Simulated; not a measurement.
# CdTe: symmetry broken, then relaxed

This session takes CdTe and sets out to disturb the structure and relax it again.

The COD entry's cell or inner coordinates are ideal or old and differ from later refinements, so a difference from it is no clean test against experiment.

Program: an electronic-structure code. Level of theory: DFT r2SCAN, scalar-relativistic, plane waves, PAW. These are calculated values, not measurements.

2 further runs of the same task are left out: 2 set aside as unsound or not needed.

## (1) The system as given

It takes space group F-43m (No. 216, cubic). The conventional cell has a = 6.556 Å, b = 6.556 Å, c = 6.556 Å, α = 90.00°, β = 90.00°, γ = 90.00°. Around Cd (site symmetry -43m) lie 4 Te at 2.84 Å. Te (site symmetry -43m) has 4 Cd at 2.84 Å in its first shell of neighbours.

As a file:

```
CELL_PARAMETERS angstrom
0.00000 6.55579 -6.55579
6.55579 6.55579 0.00000
6.55579 0.00000 -6.55579
ATOMIC_POSITIONS crystal
Cd 0.00000 0.00000 0.50000
Cd 0.00000 0.50000 0.50000
Cd 0.50000 0.00000 0.50000
Cd 0.50000 0.50000 0.50000
Cd 0.00000 0.00000 0.00000
Cd 0.00000 0.50000 0.00000
Cd 0.50000 0.00000 0.00000
Cd 0.50000 0.50000 0.00000
Te 0.12500 0.12500 0.12500
Te 0.12500 0.62500 0.12500
Te 0.62500 0.12500 0.12500
Te 0.62500 0.62500 0.12500
Te 0.12500 0.12500 0.62500
Te 0.12500 0.62500 0.62500
Te 0.62500 0.12500 0.62500
Te 0.62500 0.62500 0.62500
```

It is built from the cell relaxed beforehand with the same method (35.22 Å³/atom).

## (2) The undisturbed cell

Contents of input.yaml:

```yaml
crystal:
  lattice:
    - [0.0, 6.5557932348, -6.5557932348]
    - [6.5557932348, 6.5557932348, 0.0]
    - [6.5557932348, 0.0, -6.5557932348]
  atoms:
    - { symbol: Cd, position: [0.0, 0.0, 0.5] }
    - { symbol: Cd, position: [0.0, 0.5, 0.5] }
    - { symbol: Cd, position: [0.5, 0.0, 0.5] }
    - { symbol: Cd, position: [0.5, 0.5, 0.5] }
    - { symbol: Cd, position: [0.0, 0.0, 1.0] }
    - { symbol: Cd, position: [0.0, 0.5, 1.0] }
    - { symbol: Cd, position: [0.5, 0.0, 1.0] }
    - { symbol: Cd, position: [0.5, 0.5, 1.0] }
    - { symbol: Te, position: [0.125, 0.125, 0.125] }
    - { symbol: Te, position: [0.125, 0.625, 0.125] }
    - { symbol: Te, position: [0.625, 0.125, 0.125] }
    - { symbol: Te, position: [0.625, 0.625, 0.125] }
    - { symbol: Te, position: [0.125, 0.125, 0.625] }
    - { symbol: Te, position: [0.125, 0.625, 0.625] }
    - { symbol: Te, position: [0.625, 0.125, 0.625] }
    - { symbol: Te, position: [0.625, 0.625, 0.625] }
basis:
  ecutwfc: 500
kpoints:
  mp_grid: { grid: [4, 4, 4] }
hamiltonian:
  xc: r2scan
scf:
  occupations: { method: gaussian, width: 0.05 }
output:
  forces: true
  stress: true
  eigenvalues: true
  write_density: true
  write_potential: true
  elf: true
  volumetric_format: npy
```

Launch:

```
> dft run input.yaml --threads 2 --pin off --max-ram 5120MiB --backend cpu --events-out ev --progress --plain --runs-dir out
```

What it wrote:

```text
Warning: RAYON_NUM_THREADS=2 ignored (pool sized by the plan → 2); use --threads N
Engine: dft, x86_64-unknown-linux-gnu
Pseudopotentials: kind: paw
Pseudopotential: Cd, paw, valence charge 20, recommended cutoff 500 eV (meta_gga), Cd.paw
Pseudopotential: Te, paw, valence charge 16, recommended cutoff 500 eV (meta_gga), Te.paw
Functional definition: r2SCAN
  parameter k0 = 0.174
  parameter k1 = 0.065
  parameter a1 = 4.9479
  exchange = r2scan_x(k0 = k0, k1 = k1, a1 = a1)
  correlation = r2scan_c
Crystal: 16 atoms, lattice volume = 563.515 Å³
Basis set: ecut = 500 eV, 14331 PW (Γ), exchange–correlation on 288×288×288 points (64 copies of the dense FFT grid, shifted against one another)
Bands: 173, of which v1, the nominal top of the filled ones, is band 144 counted from 1 (143 counted from 0)
Symmetry: 192 space group operations
Space group: F-43m (ITA 216), of the structure as read, at distance tolerance 8.3e-5 Å
k-points: 8 of 64 (time reversal used)
Non-local potential: Cd, projectors of the file, l = 0: 3, l = 1: 2, l = 2: 2, l = 3: 1
Non-local potential: Te, projectors of the file, l = 0: 2, l = 1: 2, l = 2: 2, l = 3: 2
PAW form: soft (Blöchl's): semilocal exchange-correlation on the pseudo side does not see the compensation charge
PAW frozen core: Cd, regenerated for the run's functional (the file was generated under x = pbe(κ = 0.804, μ = 0.2195149727645171), c = pbe(β = 0.06672455060314922))
PAW frozen core: Te, regenerated for the run's functional (the file was generated under x = pbe(κ = 0.804, μ = 0.2195149727645171), c = pbe(β = 0.06672455060314922))
PAW one-centre angular grid: Cd, 590 points (default); XC on 160 Gauss nodes
PAW one-centre angular grid: Te, 590 points (default); XC on 160 Gauss nodes
Initial density: superposition of atomic densities (neutral atoms: chi_scale 0, normalization atom), corrected by the library's trained network
Initial wavefunctions: pseudopotential atomic-orbital guess
Functional: x = r2scan, c = r2scan; τ floored in thin density (d = 2e-4 eV/Å³)
SCF iter   1: F=—  HF=-122113.069557 eV  |F-HF|=—  |Δ(HF+E_count)|=         —  Δρ=4.42e-3  dr2=6.87e-2  dr2_τ=8.53e-2  ethr=1.77e-3  ⟨swp⟩=6.1  Hψ=4981  notcnv=0  defer=45
preconditioner: auto → Resta (q_TF=auto, 2.440 Å⁻¹)  ε∞=3.6  [insulator: Δε(μ)=1.121 eV  Ē_g=11.663 eV  σ=0.050 eV  W_gap=1.00  n_scr=136 (ndim 8)  ℏωp=18.8 eV  f_vac=0.199  D(μ)=0.00/eV (n_scr^D=0)  ε∞_Penn≈3.6]
SCF iter   2: F=—  HF=-122113.113056 eV  |F-HF|=—  |Δ(HF+E_count)|=   4.35e-2  Δρ=2.40e-3  dr2=1.60e-2  dr2_τ=2.93e-3  ethr=2.38e-5  ⟨swp⟩=2.0  Hψ=2217  notcnv=0  defer=180
SCF iter   3: F=—  HF=-122113.120984 eV  |F-HF|=—  |Δ(HF+E_count)|=   7.93e-3  Δρ=6.31e-4  dr2=2.14e-3  dr2_τ=7.09e-5  ethr=5.56e-6  ⟨swp⟩=2.6  Hψ=1791  notcnv=0  defer=180
SCF iter   4: F=—  HF=-122113.121994 eV  |F-HF|=—  |Δ(HF+E_count)|=   1.01e-3  Δρ=1.34e-4  dr2=1.85e-4  dr2_τ=6.96e-6  ethr=7.42e-7  ⟨swp⟩=2.0  Hψ=1846  notcnv=0  defer=180
SCF iter   5: F=—  HF=-122113.121974 eV  |F-HF|=—  |Δ(HF+E_count)|=   1.98e-5  Δρ=5.36e-5  dr2=2.03e-5  dr2_τ=6.23e-7  ethr=6.41e-8  ⟨swp⟩=2.0  Hψ=2100  notcnv=0  defer=180
SCF iter   6: F=—  HF=-122113.121850 eV  |F-HF|=—  |Δ(HF+E_count)|=   1.24e-4  Δρ=1.09e-5  dr2=1.12e-6  dr2_τ=1.43e-8  ethr=7.04e-9  ⟨swp⟩=2.0  Hψ=1780  notcnv=0  defer=180
SCF iter   7: F=-122113.121851 eV  HF=-122113.121851 eV  |F-HF|=4.83e-9  |Δ(HF+E_count)|=   8.16e-7  Δρ=2.24e-6  dr2=2.27e-8  dr2_τ=1.07e-9  ethr=3.47e-11  ⟨swp⟩=14.5  Hψ=10965  notcnv=0
SCF 1 converged in 7 iterations: F = -122113.121851 eV  dr2 = 2.27e-8
SCF converged after 7 iterations
Free energy (F): -122113.121851 eV
Harris-Foulkes:  -122113.121851 eV  (|F-HF|=4.83e-9)
Internal energy: -122113.121851 eV  (E = F + TS)
E sigma→0 (E₀):  -122113.121851 eV
Fermi energy:    7.314203 eV
--- Per-component energies (eV) ---
  E_band       = -6730.841660
  E_kinetic    = 5482.086233
  E_local      = -43971.548735  (includes V_loc(G=0)·N_el)
  E_nonlocal   = -2205.423641
  E_hartree    = 22128.216155
  E_xc         = -2265.776036
  E_vxc        = -2858.258748  (∫ρ·V_xc dr)
  E_paw        = -70344.065415  (= ΣΔE_a)
  E_vpaw       = -7627.919791  (= ΣTr[D̂ρ^β])
  E_aug_tail   = -0.000256  (compensation charges beyond the density's cutoff)
  E_vtau       = 193.789126  (kinetic-family band-sum trace: ∫τ·v_τ [+ j·A + Jᵃ·Aᵃ] dr)
  E_ewald      = -30934.370834
  E_core_change = -2.239322  (= ΣΔE_core)
  E_smearing   = -0.000000  (= −TS)
  E_closure    = 0.000000  (closes the sum)
  Σ components = -122113.121851   (vs F -122113.121851, Δ=0.00e0)
--- Forces (eV/Å), atoms counted from 1 ---
  atom   1  Cd     0.00000000     0.00000000     0.00000000
  atom   2  Cd     0.00000000     0.00000000     0.00000000
  atom   3  Cd     0.00000000     0.00000000     0.00000000
  atom   4  Cd     0.00000000     0.00000000     0.00000000
  atom   5  Cd     0.00000000     0.00000000     0.00000000
  atom   6  Cd     0.00000000     0.00000000    -0.00000000
  atom   7  Cd     0.00000000     0.00000000     0.00000000
  atom   8  Cd     0.00000000     0.00000000     0.00000000
  atom   9  Te    -0.00000000    -0.00000000     0.00000000
  atom  10  Te    -0.00000000    -0.00000000     0.00000000
  atom  11  Te    -0.00000000    -0.00000000    -0.00000000
  atom  12  Te    -0.00000000    -0.00000000    -0.00000000
  atom  13  Te    -0.00000000    -0.00000000    -0.00000000
  atom  14  Te    -0.00000000    -0.00000000     0.00000000
  atom  15  Te    -0.00000000    -0.00000000     0.00000000
  atom  16  Te    -0.00000000    -0.00000000     0.00000000
  max |Σ_I F_I| component: 2.30e-16 eV/Å
--- Stress (GPa, compression-positive) ---
        0.034343      -0.000000       0.000000
        0.000000       0.034343      -0.000000
       -0.000000      -0.000000       0.034343
  P = ⅓ Tr σ = 0.0343 GPa (0.343 kbar)
--- Band table (eV; the first three rows and the last of 8) ---
  k-point 0: bands = ["-98.1339", "-98.1339", "-98.1339", "-98.1339", "-98.1339", "-98.1339", "-98.1339", "-98.1339", "-58.2862", "-58.2862", "-58.2862", "-58.2862", "-58.2862", "-58.2862", "-58.2862", "-58.2861", "-58.2861", "-58.2861", "-58.2861", "-58.2861", "-58.2861", "-58.2861", "-58.2861", "-58.2861", "-58.2861", "-58.2861", "-58.2861", "-58.2861", "-58.2861", "-58.2861", "-58.2861", "-58.2861", "-29.9643", "-29.9643", "-29.9643", "-29.9639", "-29.9639", "-29.9639", "-29.9639", "-29.9638", "-29.9638", "-29.9638", "-29.9635", "-29.9635", "-29.9635", "-29.9635", "-29.9635", "-29.9635", "-29.9635", "-29.9635", "-29.9632", "-29.9632", "-29.9632", "-29.9632", "-29.9632", "-29.9632", "-29.9538", "-29.9538", "-29.9538", "-29.9537", "-29.9537", "-29.9536", "-29.9536", "-29.9536", "-29.9536", "-29.9536", "-29.9536", "-29.9536", "-29.9536", "-29.9533", "-29.9533", "-29.9533", "-4.5916", "-4.2181", "-4.2181", "-4.2181", "-4.2181", "-4.1055", "-4.1055", "-4.1055", "-1.7513", "-1.7513", "-1.7513", "-1.6900", "-1.6900", "-1.6900", "-1.6900", "-1.6900", "-1.6900", "-1.6900", "-1.6900", "-1.5961", "-1.5961", "-1.5961", "-1.5961", "-1.5961", "-1.5961", "-1.5898", "-1.5898", "-1.5898", "-1.4981", "-1.4981", "-1.4897", "-1.4897", "-1.4897", "-1.4897", "-1.4897", "-1.4897", "-1.4897", "-1.4897", "-1.4695", "-1.4695", "-1.4695", "-1.1463", "-1.1463", "-1.1463", "-1.1463", "-1.0051", "-1.0051", "-1.0051", "2.4459", "2.4459", "2.4459", "2.4459", "2.5592", "2.5592", "2.5592", "4.9432", "4.9432", "4.9432", "4.9432", "4.9432", "4.9432", "5.9927", "5.9927", "5.9927", "5.9927", "5.9927", "5.9927", "5.9927", "5.9927", "6.7289", "6.7289", "6.7289", "7.8971", "8.9334", "8.9334", "8.9334", "8.9334", "9.6940", "9.6940", "9.6940", "9.7305", "9.7305", "9.7305", "11.8056", "11.8056", "11.8056", "12.3530", "12.3530", "12.3530", "12.3530", "12.3530", "12.3530", "12.3530", "12.3530", "14.0957", "14.0957", "14.0957", "14.0957", "14.5924", "15.8057", "15.8057"]
  k-point 1: bands = ["-98.1339", "-98.1339", "-98.1339", "-98.1339", "-98.1339", "-98.1339", "-98.1339", "-98.1339", "-58.2862", "-58.2862", "-58.2862", "-58.2862", "-58.2862", "-58.2862", "-58.2861", "-58.2861", "-58.2861", "-58.2861", "-58.2861", "-58.2861", "-58.2861", "-58.2861", "-58.2861", "-58.2861", "-58.2861", "-58.2861", "-58.2861", "-58.2861", "-58.2861", "-58.2861", "-58.2861", "-58.2861", "-29.9642", "-29.9642", "-29.9642", "-29.9639", "-29.9638", "-29.9638", "-29.9638", "-29.9638", "-29.9638", "-29.9638", "-29.9636", "-29.9636", "-29.9636", "-29.9636", "-29.9636", "-29.9635", "-29.9635", "-29.9635", "-29.9633", "-29.9633", "-29.9633", "-29.9633", "-29.9633", "-29.9633", "-29.9538", "-29.9538", "-29.9538", "-29.9537", "-29.9537", "-29.9536", "-29.9536", "-29.9536", "-29.9536", "-29.9536", "-29.9535", "-29.9535", "-29.9535", "-29.9533", "-29.9533", "-29.9533", "-4.5361", "-4.2711", "-4.2019", "-4.2019", "-4.2019", "-4.1222", "-4.1222", "-4.1222", "-1.7407", "-1.7407", "-1.7031", "-1.6970", "-1.6970", "-1.6819", "-1.6819", "-1.6819", "-1.6756", "-1.6756", "-1.6756", "-1.6216", "-1.6216", "-1.6216", "-1.6086", "-1.6086", "-1.6086", "-1.5671", "-1.5671", "-1.5671", "-1.5026", "-1.5026", "-1.5026", "-1.4987", "-1.4987", "-1.4933", "-1.4933", "-1.4882", "-1.4882", "-1.4882", "-1.4745", "-1.4745", "-1.4745", "-1.2968", "-1.1319", "-1.1319", "-1.1319", "-1.0342", "-1.0342", "-1.0342", "2.5730", "2.5730", "2.5730", "2.6977", "2.6977", "2.6977", "2.9309", "4.7369", "4.7369", "4.7369", "5.0738", "5.0738", "5.0738", "5.4426", "5.4426", "5.4426", "5.6085", "5.8084", "5.8084", "5.8084", "6.0847", "6.0847", "6.6008", "6.6008", "8.7050", "9.0002", "9.5752", "9.5752", "9.5752", "9.8205", "9.8205", "9.8205", "10.3590", "10.3590", "10.3590", "11.7395", "11.9289", "11.9289", "11.9289", "12.0122", "12.0122", "12.3910", "12.3910", "12.7886", "12.7886", "12.7886", "13.7002", "14.0478", "14.0478", "14.0478", "14.7382", "14.7382", "14.7382"]
  k-point 2: bands = ["-98.1339", "-98.1339", "-98.1339", "-98.1339", "-98.1339", "-98.1339", "-98.1339", "-98.1339", "-58.2861", "-58.2861", "-58.2861", "-58.2861", "-58.2861", "-58.2861", "-58.2861", "-58.2861", "-58.2861", "-58.2861", "-58.2861", "-58.2861", "-58.2861", "-58.2861", "-58.2861", "-58.2861", "-58.2861", "-58.2861", "-58.2861", "-58.2861", "-58.2861", "-58.2861", "-58.2861", "-58.2861", "-29.9640", "-29.9640", "-29.9640", "-29.9640", "-29.9640", "-29.9640", "-29.9638", "-29.9638", "-29.9637", "-29.9637", "-29.9637", "-29.9637", "-29.9635", "-29.9635", "-29.9635", "-29.9635", "-29.9635", "-29.9635", "-29.9634", "-29.9634", "-29.9634", "-29.9634", "-29.9634", "-29.9634", "-29.9537", "-29.9537", "-29.9537", "-29.9537", "-29.9537", "-29.9537", "-29.9537", "-29.9537", "-29.9537", "-29.9537", "-29.9534", "-29.9534", "-29.9534", "-29.9534", "-29.9534", "-29.9534", "-4.4024", "-4.4024", "-4.1623", "-4.1623", "-4.1623", "-4.1623", "-4.1623", "-4.1623", "-1.7171", "-1.7171", "-1.7171", "-1.7171", "-1.6565", "-1.6565", "-1.6565", "-1.6565", "-1.6565", "-1.6565", "-1.6413", "-1.6413", "-1.6413", "-1.6413", "-1.6413", "-1.6413", "-1.5458", "-1.5458", "-1.5339", "-1.5339", "-1.5339", "-1.5339", "-1.5339", "-1.5339", "-1.4981", "-1.4981", "-1.4981", "-1.4981", "-1.4830", "-1.4830", "-1.4830", "-1.4830", "-1.4830", "-1.4830", "-1.0900", "-1.0900", "-1.0900", "-1.0900", "-1.0900", "-1.0900", "2.7886", "2.7886", "2.7886", "2.7886", "2.7886", "2.7886", "4.1178", "4.1178", "4.7454", "4.7454", "4.7454", "4.7454", "4.7454", "4.7454", "5.4155", "5.4155", "5.4155", "5.4155", "5.4155", "5.4155", "6.3253", "6.3253", "6.3253", "6.3253", "9.0932", "9.0932", "10.0461", "10.0461", "10.0461", "10.0461", "10.0461", "10.0461", "11.5623", "11.5623", "11.5623", "11.5623", "11.5623", "11.5623", "12.3382", "12.3382", "12.3382", "12.3382", "12.4448", "12.4448", "13.3368", "13.3368", "13.3368", "13.3368", "13.3368", "13.3368", "13.9210", "13.9210", "13.9210"]
  k-point 7: bands = ["-98.1339", "-98.1339", "-98.1339", "-98.1339", "-98.1339", "-98.1339", "-98.1339", "-98.1339", "-58.2861", "-58.2861", "-58.2861", "-58.2861", "-58.2861", "-58.2861", "-58.2861", "-58.2861", "-58.2861", "-58.2861", "-58.2861", "-58.2861", "-58.2861", "-58.2861", "-58.2861", "-58.2861", "-58.2861", "-58.2861", "-58.2861", "-58.2861", "-58.2861", "-58.2861", "-58.2861", "-58.2861", "-29.9639", "-29.9639", "-29.9639", "-29.9639", "-29.9638", "-29.9638", "-29.9638", "-29.9638", "-29.9637", "-29.9637", "-29.9637", "-29.9637", "-29.9635", "-29.9635", "-29.9635", "-29.9635", "-29.9635", "-29.9635", "-29.9635", "-29.9635", "-29.9633", "-29.9633", "-29.9633", "-29.9633", "-29.9537", "-29.9537", "-29.9537", "-29.9537", "-29.9537", "-29.9537", "-29.9537", "-29.9537", "-29.9535", "-29.9535", "-29.9535", "-29.9535", "-29.9535", "-29.9535", "-29.9535", "-29.9535", "-4.3052", "-4.3052", "-4.3052", "-4.3052", "-4.1394", "-4.1394", "-4.1394", "-4.1394", "-1.6901", "-1.6901", "-1.6901", "-1.6901", "-1.6783", "-1.6783", "-1.6783", "-1.6783", "-1.6500", "-1.6500", "-1.6500", "-1.6500", "-1.6399", "-1.6399", "-1.6399", "-1.6399", "-1.5388", "-1.5388", "-1.5388", "-1.5388", "-1.5195", "-1.5195", "-1.5195", "-1.5195", "-1.4955", "-1.4955", "-1.4955", "-1.4955", "-1.4886", "-1.4886", "-1.4886", "-1.4886", "-1.4024", "-1.4024", "-1.4024", "-1.4024", "-1.0163", "-1.0163", "-1.0163", "-1.0163", "2.7853", "2.7853", "2.7853", "2.7853", "3.7603", "3.7603", "3.7603", "3.7603", "4.3343", "4.3343", "4.3343", "4.3343", "5.2988", "5.2988", "5.2988", "5.2988", "5.3184", "5.3184", "5.3184", "5.3184", "5.9578", "5.9578", "5.9578", "5.9578", "10.1633", "10.1633", "10.1633", "10.1633", "10.6942", "10.6942", "10.6942", "10.6942", "11.1222", "11.1222", "11.1222", "11.1222", "12.0053", "12.0053", "12.0053", "12.0053", "12.5895", "12.5895", "12.5895", "12.5895", "12.6260", "12.6260", "12.6260", "12.6260", "13.4578", "13.4578", "13.4578", "13.4578", "14.6329"]
```

Wall time 1.7 min (2 threads of Oxide Virtual Turin-like (Zen 5), shared host); peak memory 2.9 GiB.

Density in a lattice plane of the grid's cell (edges 9.27 and 9.27 Å, at 0.000 of the third edge), which holds Cd.

Ten even steps from ' ' (0.01 e/Å³) to '@' (26.50 e/Å³):
```
====..                ..====..                ..
                                                
                                                
                                                
                                                
                                                
                                                
                                                
==..                ..====..                ..==
@@++                  ++@@++                  ++
====..                ..====..                ..
                                                
                                                
                                                
                                                
                                                
                                                
                                                
==..                ..====..                ..==
@@++                  ++@@++                  ++
```
Columns run along the first of these edges and rows up along the second, over one cell in 24 and 20 even steps from the bottom left corner. Atoms in the plane (fractional): Cd at (0.00, 0.50), Cd at (0.50, 0.50), Cd at (0.00, 1.00), Cd at (0.50, 0.00).

ELF in the same plane.

Values, 12 rows by 12 columns:
```
0.40 0.40 0.16 0.08 0.08 0.16 0.39 0.39 0.16 0.08 0.08 0.16
0.28 0.28 0.28 0.08 0.01 0.08 0.27 0.28 0.28 0.09 0.01 0.08
0.56 0.66 0.66 0.55 0.09 0.09 0.55 0.66 0.66 0.55 0.09 0.08
0.28 0.66 0.51 0.66 0.28 0.16 0.29 0.66 0.51 0.66 0.28 0.16
0.39 0.29 0.66 0.67 0.29 0.39 0.39 0.30 0.66 0.66 0.28 0.39
0.91 0.39 0.29 0.55 0.27 0.39 0.89 0.39 0.29 0.55 0.27 0.39
0.39 0.39 0.16 0.09 0.08 0.16 0.39 0.39 0.16 0.09 0.08 0.16
0.28 0.29 0.28 0.09 0.01 0.08 0.27 0.29 0.28 0.09 0.01 0.08
0.56 0.66 0.66 0.55 0.09 0.09 0.55 0.67 0.66 0.55 0.08 0.08
0.28 0.66 0.51 0.66 0.28 0.16 0.29 0.66 0.51 0.66 0.28 0.16
0.40 0.29 0.66 0.66 0.29 0.39 0.39 0.29 0.66 0.66 0.28 0.40
0.92 0.40 0.28 0.56 0.28 0.39 0.91 0.39 0.28 0.56 0.28 0.40
```
Columns run along the first of these edges and rows up along the second, over one cell in 12 and 12 even steps from the bottom left corner. Atoms in the plane (fractional): Cd at (0.00, 0.50), Cd at (0.50, 0.50), Cd at (0.00, 1.00), Cd at (0.50, 0.00).

Both are smooth fields of the valence electrons: close to the nuclei they are not physical.

The highest ELF values outside the cores: 0.70 beside Te, off the lines to its neighbours, 1.3 Å from Te; 0.70 on the Te–Cd line, 1.3 Å from Te.

The cell is repeated 8 times, 16 atoms in all. The reference gives a free energy of -122113.1219 eV, pressure 0.03 GPa, largest force 0.000 eV/Å and gap on the mesh 1.17 eV.

## (3) The disturbance

Cell sheared at random, sigma 0.06, atoms nudged by 0.01 Å. Displacements in the unstrained cell, with the mean shift removed:

```tsv
atom	ux (Å)	uy (Å)	uz (Å)
Cd1	-0.009	0.003	-0.011
Cd2	-0.001	-0.010	0.000
Cd3	-0.015	-0.016	-0.003
Cd4	0.002	-0.003	-0.009
Cd5	0.010	0.004	0.002
Cd6	0.008	-0.016	-0.005
Cd7	0.006	0.016	0.004
Cd8	-0.003	-0.022	-0.008
Te9	0.007	0.027	0.003
Te10	0.000	0.010	0.012
Te11	-0.016	0.007	0.010
Te12	0.005	0.006	-0.003
Te13	0.011	-0.004	0.018
Te14	0.007	-0.003	0.005
Te15	0.000	-0.007	0.000
Te16	-0.012	0.008	-0.014
```

Strain (xx, yy, zz, yz, xz, xy; engineering shear): (0.0296, 0.0110, -0.0406, 0.0857, -0.0568, -0.1234).

[end of part 1 of 3]
